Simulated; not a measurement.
# ZrS3: debugging inputs

The task, for ZrS3: alter the input in ways that users do by mistake, and trace each outcome to its cause.

Program: an electronic-structure code. Level of theory: DFT PBE, scalar-relativistic, plane waves, PAW for the base; runs at other levels say so in their headings and inputs. These are calculated values, not measurements.

2 further runs of the same task are left out: 1 that didn't finish, 1 set aside as unsound or not needed. Runs told in other sessions of the task aren't counted.

## 1. The system as given

Symmetry: P2_1/m, No. 11, monoclinic system. The conventional cell has a = 5.178 Å, b = 3.652 Å, c = 9.198 Å, α = 90.00°, β = 97.42°, γ = 90.00°. Around Zr (site symmetry m) lie 8 S at 2.61 to 2.74 Å. S (site symmetry m) is surrounded by 1 S at 2.06 Å and 2 Zr at 2.62 Å. S (site symmetry m) is surrounded by 4 Zr at 2.61 to 2.74 Å.

Structure file:

```xyz
8
Lattice="5.1785 0.0000 0.0000 0.0000 3.6516 0.0000 -1.1882 0.0000 9.1208" Properties=species:S:1:pos:R:3 pbc="T T T"
Zr    0.7002    2.7387    5.9448
Zr    3.2901    0.9129    3.1760
S     4.3184    2.7387    1.6044
S    -0.3281    0.9129    7.5164
S     0.7004    0.9129    4.0789
S     3.2899    2.7387    5.0419
S     1.7315    0.9129    7.5138
S     2.2588    2.7387    1.6070
```

The structure comes from the Materials Project (structure only); it is used as listed.

## 2. The base input

Input file input.yaml:

```yaml
crystal:
  lattice:
    - [5.1784842734, 0.0, 0.0]
    - [0.0, 3.65162466, 0.0]
    - [-1.1882176588, 0.0, 9.120816197]
  atoms:
    - { symbol: Zr, position: [0.28475845, 0.75, 0.65178673] }
    - { symbol: Zr, position: [0.71524155, 0.25, 0.34821327] }
    - { symbol: S, position: [0.87426438, 0.75, 0.17590559] }
    - { symbol: S, position: [0.12573562, 0.25, 0.82409441] }
    - { symbol: S, position: [0.23786358, 0.25, 0.44720625] }
    - { symbol: S, position: [0.76213642, 0.75, 0.55279375] }
    - { symbol: S, position: [0.52338434, 0.25, 0.82381262] }
    - { symbol: S, position: [0.47661566, 0.75, 0.17618738] }
basis:
  ecutwfc: 420
kpoints:
  mp_grid: { grid: [6, 8, 4] }
hamiltonian:
  xc: pbe
scf:
  occupations: { method: gaussian, width: 0.02 }
output:
  forces: true
  stress: true
  eigenvalues: true
  populations: true
```

Its results, from an earlier run: -1723.7337 eV/atom at zero smearing, pressure 0.97 GPa, largest force 0.367 eV/Å, gap on the mesh 1.15 eV, in 7 SCF cycles and 27 s.

The trials below also drop the population analysis, and some take a cap on SCF cycles, a coarser mesh or a wider smearing so that they end quickly.

## 3. Trial 1: an altered input

Changes to input.yaml since step 2:

```diff
@@ -2,5 +2,5 @@
   lattice:
-    - [5.1784842734, 0.0, 0.0]
-    - [0.0, 3.65162466, 0.0]
-    - [-1.1882176588, 0.0, 9.120816197]
+    - [2.7403347723, 0.0, 0.0]
+    - [0.0, 1.9323557827, 0.0]
+    - [-0.628777456, 0.0, 4.8265261527]
   atoms:
@@ -21,3 +21,4 @@
 scf:
-  occupations: { method: gaussian, width: 0.02 }
+  occupations: { method: gaussian, width: 0.1 }
+  max_iter: 66
 output:
@@ -26,2 +27 @@
   eigenvalues: true
-  populations: true
```

On the command line:

```
dft run input.yaml --threads 2 --pin off --max-ram 5120MiB --backend cpu --events-out ev --progress --plain --runs-dir out
```

Output (excerpt; [...] marks lines left out):

```text
Warning: RAYON_NUM_THREADS=2 ignored (pool sized by the plan → 2); use --threads N
[...]
Pseudopotentials: kind: paw
Pseudopotential: Zr, paw, valence charge 12, recommended cutoff 420 eV (normal), Zr.paw
Pseudopotential: S, paw, valence charge 6, recommended cutoff 420 eV (normal), S.paw
Functional definition: PBE
[...]
Crystal: 8 atoms, lattice volume = 25.558 Å³
Basis set: ecut = 420 eV, 503 PW (Γ), exchange–correlation on 40×30×72 points (8 copies of the dense FFT grid, shifted against one another)
Bands: 38, of which v1, the nominal top of the filled ones, is band 30 counted from 1 (29 counted from 0)
Symmetry: 4 space group operations
Space group: P21/m (ITA 11), of the structure as read, at distance tolerance 2.9e-5 Å
k-points: 70 of 192
[...]
SCF iter   1: F=—  HF=-14011.052393 eV  |F-HF|=—  |Δ(HF+E_count)|=         —  Δρ=2.84e0  dr2=2.82e3  ethr=1.77e-3  ⟨swp⟩=46.0  Hψ=48756  notcnv=0  defer=83
[...]
SCF iter  11: F=-13204.825121 eV  HF=-13204.825121 eV  |F-HF|=1.66e-8  |Δ(HF+E_count)|=   7.83e-8  Δρ=1.36e-5  dr2=2.32e-8  ethr=1.67e-10  ⟨swp⟩=38.9  Hψ=32446  notcnv=0
[...]
SCF converged after 11 iterations
Free energy (F): -13204.825121 eV
[...]
E sigma→0 (E₀):  -13204.819138 eV
Entropy (-TS):   -0.011965 eV (-1.496 meV/atom)
Fermi energy:    67.727167 eV
[...]
--- Forces (eV/Å), atoms counted from 1 ---
  atom   1  Zr    -0.83432072     0.00000000   -18.57671595
  atom   2  Zr     0.83432072     0.00000000    18.57671595
  atom   3  S    255.85201950     0.00000000  -111.90895352
  atom   4  S   -255.85201950     0.00000000   111.90895352
  atom   5  S     -0.09411189     0.00000000   -86.45580184
  atom   6  S      0.09411189     0.00000000    86.45580184
  atom   7  S    254.88709683     0.00000000   108.49389149
  atom   8  S   -254.88709683     0.00000000  -108.49389149
[...]
--- Stress (GPa, compression-positive) ---
     7193.231886       0.000000      26.712553
        0.000000    5990.780180       0.000000
       26.712515       0.000000    5333.210066
  P = ⅓ Tr σ = 6172.4074 GPa (61724.074 kbar)
--- Band table (eV; the first three rows and the last of 70) ---
[...]
```

It took 12 s on 2 threads of AMD EPYC (Zen 3), shared host; peak memory 0.39 GiB.

**Diagnosis.** The run finishes without an error. The fault is lattice vectors converted from bohr twice. Every length is 0.529 of its true value, so the cell is crushed to 15 % of its volume. It gives an energy at zero smearing 73.13 eV per atom above the sound run's, a pressure of 6172.4 GPa against 1.0, a largest force of 279.26 eV/Å against 0.37 and no gap against 1.15 eV. The cure is the vectors in angstrom.

## 4. Trial 2

Changes to input.yaml since step 2:

```diff
@@ -20,2 +20,3 @@
   xc: pbe
+  hubbard: { sites: [{ species: Fe, l: d, u_eff: 4.0 }] }
 scf:
@@ -26,2 +27 @@
   eigenvalues: true
-  populations: true
```

On the command line:

```
dft run input.yaml --threads 2 --pin off --max-ram 5120MiB --backend cpu --events-out ev --progress --plain --runs-dir out
```

Output:

```text
Error: inconsistent input (hamiltonian.hubbard.sites[].species, crystal.atoms): hamiltonian.hubbard: Fe is not a species of this cell
```

It took 0.2 s on 2 threads of AMD EPYC (Zen 3), shared host; peak memory 0.093 GiB.

Cause: The input was turned down. The fault is a Hubbard U on a species that isn't in the cell. The entry names no atom of the cell. The cure is the entry removed.

## 5. Trial 3: an altered input

Input file input.yaml:

```yaml
crystal:
  lattice:
    - [5.1784842734, 0.0, 0.0]
    - [0.0, 3.65162466, 0.0]
    - [-1.1882176588, 0.0, 9.120816197]
  atoms:
    - { symbol: Zr, position: [0.28475845, 0.75, 0.65178673] }
    - { symbol: Zr, position: [0.52338434, 0.25, 0.82381262] }
    - { symbol: S, position: [0.87426438, 0.75, 0.17590559] }
    - { symbol: S, position: [0.12573562, 0.25, 0.82409441] }
    - { symbol: S, position: [0.23786358, 0.25, 0.44720625] }
    - { symbol: S, position: [0.76213642, 0.75, 0.55279375] }
    - { symbol: S, position: [0.71524155, 0.25, 0.34821327] }
    - { symbol: S, position: [0.47661566, 0.75, 0.17618738] }
basis:
  ecutwfc: 420
kpoints:
  mp_grid: { grid: [6, 8, 4] }
hamiltonian:
  xc: pbe
scf:
  occupations: { method: gaussian, width: 0.1 }
  max_iter: 52
output:
  forces: true
  stress: true
  eigenvalues: true
```

On the command line:

```
dft run input.yaml --threads 2 --pin off --max-ram 5120MiB --backend cpu --events-out ev --progress --plain --runs-dir out
```

Output (excerpt; [...] marks lines left out):

```text
Warning: RAYON_NUM_THREADS=2 ignored (pool sized by the plan → 2); use --threads N
[...]
Pseudopotentials: kind: paw
Pseudopotential: Zr, paw, valence charge 12, recommended cutoff 420 eV (normal), Zr.paw
Pseudopotential: S, paw, valence charge 6, recommended cutoff 420 eV (normal), S.paw
Functional definition: PBE
[...]
Crystal: 8 atoms, lattice volume = 172.474 Å³
Basis set: ecut = 420 eV, 3389 PW (Γ), exchange–correlation on 72×50×128 points (8 copies of the dense FFT grid, shifted against one another)
Bands: 38, of which v1, the nominal top of the filled ones, is band 30 counted from 1 (29 counted from 0)
Symmetry: 2 space group operations
Space group: Pm (ITA 6), of the structure as read, at distance tolerance 5.6e-5 Å
k-points: 70 of 192 (time reversal used)
[...]
SCF converged after 9 iterations
Free energy (F): -13778.120621 eV
[...]
E sigma→0 (E₀):  -13778.104525 eV
Entropy (-TS):   -0.032191 eV (-4.024 meV/atom)
Fermi energy:    7.918265 eV
[...]
--- Forces (eV/Å), atoms counted from 1 ---
  atom   1  Zr    -2.06237873     0.00000000    -5.95656080
  atom   2  Zr    10.32853204     0.00000000     4.14857305
  atom   3  S      0.16877144     0.00000000    -0.37132150
  atom   4  S     -7.49266577     0.00000000     0.69493435
  atom   5  S     -0.06093543     0.00000000     1.05332011
  atom   6  S     -1.01476200     0.00000000     0.60528205
  atom   7  S      0.36790925     0.00000000     0.55128400
  atom   8  S     -0.23447870     0.00000000    -0.72537994
[...]
--- Stress (GPa, compression-positive) ---
       14.478150      -0.000000       5.125389
       -0.000000       4.415454      -0.000000
        5.125389      -0.000000       1.248781
  P = ⅓ Tr σ = 6.7141 GPa (67.141 kbar)
--- Band table (eV; the first three rows and the last of 70) ---
[...]
```

Wall time 34 s (2 threads of AMD EPYC (Zen 3), shared host); peak memory 0.63 GiB.

**Diagnosis.** The run ends without an error, yet its numbers are not those of the crystal and state that were meant. The fault is two atoms' positions swapped. Two unlike atoms sit on each other's sites. It gives an energy at zero smearing 1.47 eV per atom above the sound run's, a pressure of 6.7 GPa against 1.0, a largest force of 11.13 eV/Å against 0.37 and no gap against 1.15 eV. The cure is the atoms on their own sites.

## 6. Trial 4

Changes to input.yaml since step 2:

```diff
@@ -2,5 +2,5 @@
   lattice:
-    - [5.1784842734, 0.0, 0.0]
-    - [0.0, 3.65162466, 0.0]
-    - [-1.1882176588, 0.0, 9.120816197]
+    - [9.7859209176, 0.0, 0.0]
+    - [0.0, 6.9005732675, 0.0]
+    - [-2.2454068465, 0.0, 17.2358515147]
   atoms:
@@ -17,3 +17,3 @@
 kpoints:
-  mp_grid: { grid: [6, 8, 4] }
+  mp_grid: { grid: [2, 4, 2] }
 hamiltonian:
@@ -21,3 +21,4 @@
 scf:
-  occupations: { method: gaussian, width: 0.02 }
+  occupations: { method: gaussian, width: 0.1 }
+  max_iter: 62
 output:
@@ -26,2 +27 @@
   eigenvalues: true
-  populations: true
```

On the command line:

```
dft run input.yaml --threads 2 --pin off --max-ram 5120MiB --backend cpu --events-out ev --progress --plain --runs-dir out
```

Output:

```text
Warning: RAYON_NUM_THREADS=2 ignored (pool sized by the plan → 2); use --threads N
Engine: dft, x86_64-unknown-linux-gnu
Pseudopotentials: kind: paw
Pseudopotential: Zr, paw, valence charge 12, recommended cutoff 420 eV (normal), Zr.paw
Pseudopotential: S, paw, valence charge 6, recommended cutoff 420 eV (normal), S.paw
Functional definition: PBE
  parameter kappa = 0.804
  parameter beta = 0.06672455060314922
  exchange = pbe_x(kappa = kappa, mu = beta*pi^2/3)
  correlation = pbe_c(beta = beta)
Crystal: 8 atoms, lattice volume = 1163.911 Å³
Basis set: ecut = 420 eV, 22727 PW (Γ), exchange–correlation on 144×96×240 points (8 copies of the dense FFT grid, shifted against one another)
Bands: 38, of which v1, the nominal top of the filled ones, is band 30 counted from 1 (29 counted from 0)
Symmetry: 4 space group operations
Space group: P21/m (ITA 11), of the structure as read, at distance tolerance 1.1e-4 Å
k-points: 12 of 16
Non-local potential: Zr, projectors of the file, l = 0: 3, l = 1: 2, l = 2: 2, l = 3: 2
Non-local potential: S, projectors of the file, l = 0: 2, l = 1: 2, l = 2: 2
PAW form: soft (Blöchl's): semilocal exchange-correlation on the pseudo side does not see the compensation charge
PAW one-centre angular grid: Zr, 590 points (default); XC on 64 Gauss nodes
PAW one-centre angular grid: S, 110 points (default); XC on 64 Gauss nodes
Initial density: superposition of atomic densities (neutral atoms: chi_scale 0, normalization atom), corrected by the library's trained network
Initial wavefunctions: pseudopotential atomic-orbital guess
Functional: x = pbe(κ = 0.804, μ = 0.2195149727645171), c = pbe(β = 0.06672455060314922)
SCF iter   1: F=—  HF=-13753.483950 eV  |F-HF|=—  |Δ(HF+E_count)|=         —  Δρ=3.26e-2  dr2=6.98e1  ethr=1.77e-3  ⟨swp⟩=5.2  Hψ=1511  notcnv=0
preconditioner: auto → LDOS  [insulator: Δε(μ)=0.183 eV  Ē_g=1.097 eV  σ=0.100 eV  W_gap=0.79  n_scr=90 (ndim 8)  ℏωp=6.2 eV  f_vac=0.478  D(μ)=19.05/eV (n_scr^D=100)  ε∞_Penn≈32.5  β→1.0]
SCF iter   2: F=—  HF=-14105.580568 eV  |F-HF|=—  |Δ(HF+E_count)|=    3.52e2  Δρ=2.02e-1  dr2=2.52e3  ethr=1.77e-3  ⟨swp⟩=13.1  Hψ=3589  notcnv=0  defer=9  recentre
preconditioner: auto → Resta (q_TF=auto, 1.664 Å⁻¹)  ε∞=2.8  [insulator: Δε(μ)=1.234 eV  Ē_g=3.233 eV  σ=0.100 eV  W_gap=1.00  n_scr=90 (ndim 8)  ℏωp=4.4 eV  f_vac=0.492  D(μ)=0.00/eV (n_scr^D=0)  ε∞_Penn≈2.8  vacuum switching on, ρ_ref=7.6e-4 e/Å³  β→0.5]
SCF iter   3: F=—  HF=-13762.570084 eV  |F-HF|=—  |Δ(HF+E_count)|=    3.43e2  Δρ=1.06e-1  dr2=6.56e2  ethr=1.77e-3  ⟨swp⟩=14.1  Hψ=3597  notcnv=0  defer=30
SCF iter   4: F=—  HF=-13756.026662 eV  |F-HF|=—  |Δ(HF+E_count)|=    6.54e0  Δρ=9.73e-2  dr2=5.47e2  ethr=1.77e-3  ⟨swp⟩=8.1  Hψ=4852  notcnv=0
automatic band count: the SCF goes on with 46 bands, as 38 were too few: the levels above may hold too much charge
SCF iter   5: F=—  HF=-13749.005036 eV  |F-HF|=—  |Δ(HF+E_count)|=    7.02e0  Δρ=2.93e-2  dr2=5.09e1  ethr=1.77e-3  ⟨swp⟩=2.8  Hψ=749  notcnv=0  defer=24
SCF iter   6: F=—  HF=-13751.712367 eV  |F-HF|=—  |Δ(HF+E_count)|=    2.71e0  Δρ=2.97e-2  dr2=5.86e1  ethr=1.77e-3  ⟨swp⟩=2.0  Hψ=888  notcnv=0  defer=24
SCF iter   7: F=—  HF=-13749.072954 eV  |F-HF|=—  |Δ(HF+E_count)|=    2.64e0  Δρ=1.81e-2  dr2=2.12e1  ethr=1.77e-3  ⟨swp⟩=2.0  Hψ=711  notcnv=0  defer=24
SCF iter   8: F=—  HF=-13748.678524 eV  |F-HF|=—  |Δ(HF+E_count)|=   3.94e-1  Δρ=8.51e-3  dr2=4.42e0  ethr=1.77e-3  ⟨swp⟩=1.0  Hψ=528  notcnv=0  defer=24
SCF iter   9: F=—  HF=-13748.885006 eV  |F-HF|=—  |Δ(HF+E_count)|=   2.06e-1  Δρ=1.65e-2  dr2=1.78e1  ethr=1.77e-3  ⟨swp⟩=1.0  Hψ=528  notcnv=0  defer=24  recentre
SCF iter  10: F=—  HF=-13749.267939 eV  |F-HF|=—  |Δ(HF+E_count)|=   3.83e-1  Δρ=3.91e-2  dr2=9.14e1  ethr=1.77e-3  ⟨swp⟩=1.3  Hψ=555  notcnv=0  defer=20
[... 22 lines left out ...]
SCF iter  33: F=—  HF=-13748.659633 eV  |F-HF|=—  |Δ(HF+E_count)|=   6.49e-8  Δρ=4.75e-5  dr2=7.13e-5  ethr=8.16e-7  ⟨swp⟩=1.0  Hψ=552  notcnv=0
SCF iter  34: F=—  HF=-13748.660175 eV  |F-HF|=—  |Δ(HF+E_count)|=   5.42e-4  Δρ=4.87e-5  dr2=1.40e-4  ethr=1.19e-7  ⟨swp⟩=1.0  Hψ=552  notcnv=0
SCF iter  35: F=—  HF=-13748.660179 eV  |F-HF|=—  |Δ(HF+E_count)|=   4.01e-6  Δρ=2.21e-5  dr2=3.12e-5  ethr=1.19e-7  ⟨swp⟩=1.0  Hψ=552  notcnv=0
SCF iter  36: F=—  HF=-13748.660182 eV  |F-HF|=—  |Δ(HF+E_count)|=   2.78e-6  Δρ=1.66e-5  dr2=2.46e-5  ethr=5.20e-8  ⟨swp⟩=1.0  Hψ=552  notcnv=0
SCF iter  37: F=—  HF=-13748.660183 eV  |F-HF|=—  |Δ(HF+E_count)|=   1.04e-6  Δρ=1.10e-5  dr2=6.63e-6  ethr=4.10e-8  ⟨swp⟩=1.0  Hψ=552  notcnv=0
SCF iter  38: F=—  HF=-13748.660183 eV  |F-HF|=—  |Δ(HF+E_count)|=   4.55e-7  Δρ=1.88e-5  dr2=2.19e-5  ethr=1.11e-8  ⟨swp⟩=1.0  Hψ=552  notcnv=0  recentre
SCF iter  39: F=—  HF=-13748.660183 eV  |F-HF|=—  |Δ(HF+E_count)|=   1.75e-7  Δρ=5.94e-6  dr2=1.56e-6  ethr=1.11e-8  ⟨swp⟩=1.0  Hψ=552  notcnv=0
SCF iter  40: F=—  HF=-13748.660183 eV  |F-HF|=—  |Δ(HF+E_count)|=   2.09e-7  Δρ=3.64e-6  dr2=1.01e-6  ethr=2.60e-9  ⟨swp⟩=1.0  Hψ=552  notcnv=0
SCF iter  41: F=—  HF=-13748.660183 eV  |F-HF|=—  |Δ(HF+E_count)|=   4.46e-8  Δρ=2.22e-6  dr2=1.35e-7  ethr=1.68e-9  ⟨swp⟩=1.0  Hψ=552  notcnv=0
SCF iter  42: F=-13748.660183 eV  HF=-13748.660183 eV  |F-HF|=3.43e-9  |Δ(HF+E_count)|=   9.24e-9  Δρ=1.00e-6  dr2=2.03e-8  ethr=1.67e-10  ⟨swp⟩=3.1  Hψ=1352  notcnv=0
SCF 1 converged in 42 iterations: F = -13748.660183 eV  dr2 = 2.03e-8
SCF converged after 42 iterations
Free energy (F): -13748.660183 eV
Harris-Foulkes:  -13748.660183 eV  (|F-HF|=3.43e-9)
Internal energy: -13748.372953 eV  (E = F + TS)
E sigma→0 (E₀):  -13748.516568 eV
Entropy (-TS):   -0.287230 eV (-35.904 meV/atom)
Fermi energy:    -3.949005 eV
--- Per-component energies (eV) ---
  E_band       = -920.692093
  E_kinetic    = 1254.374104
  E_local      = -5290.431788  (includes V_loc(G=0)·N_el)
  E_nonlocal   = 340.987872
  E_hartree    = 1907.916322
  E_xc         = -864.691940
  E_vxc        = -849.845643  (∫ρ·V_xc dr)
  E_paw        = -9510.308404  (= ΣΔE_a)
  E_vpaw       = -191.603260  (= ΣTr[D̂ρ^β])
  E_aug_tail   = 0.000063  (compensation charges beyond the density's cutoff)
  E_ewald      = -1586.219181
  E_smearing   = -0.287230  (= −TS)
  E_closure    = 0.000000  (closes the sum)
  Σ components = -13748.660183   (vs F -13748.660183, Δ=0.00e0)
--- Forces (eV/Å), atoms counted from 1 ---
  atom   1  Zr     0.00041775    -0.00000000     0.11608645
  atom   2  Zr    -0.00041775     0.00000000    -0.11608645
  atom   3  S     -1.00802223    -0.00000000     0.46169299
  atom   4  S      1.00802223     0.00000000    -0.46169299
  atom   5  S     -0.00111860    -0.00000000     0.50330629
  atom   6  S      0.00111860     0.00000000    -0.50330629
  atom   7  S     -1.00960865     0.00000000    -0.45952864
  atom   8  S      1.00960865    -0.00000000     0.45952864
  max |Σ_I F_I| component: 0.00e0 eV/Å
--- Stress (GPa, compression-positive) ---
       -1.753993       0.000000      -0.000326
        0.000000      -1.532280       0.000000
       -0.000326       0.000000      -1.464940
  P = ⅓ Tr σ = -1.5837 GPa (-15.837 kbar)
--- Band table (eV; the first three rows and the last of 12) ---
  k-point 0: bands = ["-55.0516", "-55.0516", "-33.0370", "-33.0370", "-33.0241", "-33.0241", "-32.9975", "-32.9975", "-14.3158", "-14.3156", "-14.2203", "-14.2202", "-14.0383", "-14.0351", "-4.6431", "-4.6421", "-4.3506", "-4.2972", "-4.2234", "-4.2195", "-4.1638", "-4.0991", "-4.0864", "-4.0648", "-4.0431", "-4.0419", "-4.0299", "-4.0287", "-4.0209", "-4.0079", "-3.8570", "-3.8478", "-3.8359", "-3.8297", "-3.8273", "-3.8100", "-3.8012", "-3.7977", "-3.7911", "-3.7772", "-3.7680", "-3.7661", "-3.6095", "-3.4998", "-0.4023", "-0.2334"]
  k-point 1: bands = ["-55.0516", "-55.0516", "-33.0370", "-33.0370", "-33.0241", "-33.0241", "-32.9975", "-32.9975", "-14.3158", "-14.3157", "-14.2203", "-14.2202", "-14.0383", "-14.0351", "-4.6430", "-4.6422", "-4.3538", "-4.2919", "-4.2216", "-4.2214", "-4.1638", "-4.0967", "-4.0857", "-4.0712", "-4.0428", "-4.0422", "-4.0305", "-4.0295", "-4.0197", "-4.0082", "-3.8576", "-3.8472", "-3.8362", "-3.8295", "-3.8274", "-3.8098", "-3.8013", "-3.7966", "-3.7915", "-3.7768", "-3.7680", "-3.7658", "-3.6059", "-3.5027", "-0.3926", "-0.2330"]
  k-point 2: bands = ["-55.0516", "-55.0516", "-33.0370", "-33.0370", "-33.0241", "-33.0241", "-32.9975", "-32.9975", "-14.3156", "-14.3155", "-14.2201", "-14.2201", "-14.0376", "-14.0353", "-4.6267", "-4.6256", "-4.3510", "-4.3133", "-4.2157", "-4.2029", "-4.1486", "-4.1269", "-4.1127", "-4.0724", "-4.0643", "-4.0607", "-4.0568", "-4.0484", "-4.0372", "-4.0161", "-3.8505", "-3.8488", "-3.8275", "-3.8245", "-3.8218", "-3.8210", "-3.8197", "-3.7976", "-3.7713", "-3.7629", "-3.7533", "-3.7486", "-3.5605", "-3.4838", "-0.3197", "-0.2511"]
  k-point 11: bands = ["-55.0516", "-55.0516", "-33.0370", "-33.0370", "-33.0241", "-33.0241", "-32.9975", "-32.9975", "-14.3141", "-14.3141", "-14.2212", "-14.2212", "-14.0363", "-14.0363", "-4.5774", "-4.5774", "-4.3843", "-4.3843", "-4.1813", "-4.1813", "-4.1488", "-4.1488", "-4.1173", "-4.1173", "-4.0758", "-4.0758", "-4.0619", "-4.0619", "-4.0478", "-4.0478", "-3.8942", "-3.8942", "-3.8428", "-3.8428", "-3.8190", "-3.8190", "-3.7945", "-3.7945", "-3.7515", "-3.7515", "-3.7177", "-3.7177", "-3.4443", "-3.4443", "-0.5863", "-0.5863"]
```

Wall time 2.3 min (2 threads of AMD EPYC (Zen 3), shared host); peak memory 1.5 GiB.

What went wrong: The run ends without an error, yet its numbers are not those of the crystal and state that were meant. The fault is lattice vectors in bohr read as angstrom. Every length is 1.89 times too long, so the atoms are nearly free. It gives an energy at zero smearing 5.17 eV per atom above the sound run's, a pressure of -1.6 GPa against 1.0, a largest force of 1.11 eV/Å against 0.37 and a gap of 0.11 eV against 1.15 eV. Remedy: the vectors in angstrom.

## 7. Outcome

```
quantity                                                               value
 trial 1  lattice vectors converted from bohr twice: converged, wrong result
 trial 2            a Hubbard U on a species that isn't in the cell: refused
 trial 3               two atoms' positions swapped: converged, wrong result
 trial 4   lattice vectors in bohr read as angstrom: converged, wrong result
```

In words: Of the 4 altered inputs in this session: 1 refused and 3 finished with a wrong result. Where forces pass 15 eV/Å atoms stand far too close, the PAW spheres overlap strongly and those numbers are rough.
